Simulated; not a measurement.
## TePdSe under changes of volume

One of the cells (22.392 Å³/atom); the others are scaled copies at fixed shape and fractional positions:

```xyz
3
Lattice="3.9274 0.0000 0.0000 -1.9637 3.4013 0.0000 0.0000 0.0000 5.0289" Properties=species:S:1:pos:R:3 pbc="T T T"
Te    0.0000    0.0000    3.6739
Pd    0.0000    2.2675    0.0448
Se    1.9637    1.1338    1.3102
```

The cell comes from a database or a generator and needn't be the stable form of this composition.

```yaml
Program: an electronic-structure code
Functional: r2SCAN
Potentials_or_basis: all-electron LAPW, scalar-relativistic
Cutoff: 264 eV (chosen from the basis error)
Basis_error_allowed: 0.002 eV/atom
k_mesh: 8 × 8 × 5
Occupations: fermi-dirac, width 0.05 eV
Spin: no spin polarisation
```

```csv
volume (Å³/atom),energy over the lowest point (meV/atom),pressure (GPa),largest force (eV/Å)
21.049,28.66,7.1,0.568
21.497,12.49,4.5,0.359
21.945,?,?,?
22.392,0.00,0.1,0.029
22.840,2.24,-1.7,0.162
23.288,9.29,-3.3,0.305
23.736,20.61,-4.7,0.435
```

Q: What does the run at 21.945 Å³/atom give?

A: Energy over the lowest point 3.20 meV/atom; pressure 2.2 GPa; largest force 0.168 eV/Å.

Worked out: A Birch-Murnaghan fit of order 3 (a polynomial in V^(-2/3)) to the other rows has its minimum at 22.42 Å³/atom with B0 = V·E''(V) = 96 GPa and B' = 4.9 at fixed shape and positions, which overstates the stiffness. It gives 3.19 meV/atom at 21.945 Å³/atom, against the run's 3.20, and -dE/dV = 2.2 GPa, against 2.2.

Energies are extrapolated to zero smearing.

Time and hardware: 7 timed runs behind this (r2SCAN single point; inputs of 3 atoms) took 52 to 71 s of wall time each (median 54 s), on 2 threads of Arm Neoverse N1. Launch command: `dft run input.yaml --threads 2 --pin off --max-ram 8192MiB --backend cpu --events-out ev --progress --plain --runs-dir out`. The hosts were shared, so the times are rough. The program was a development build.
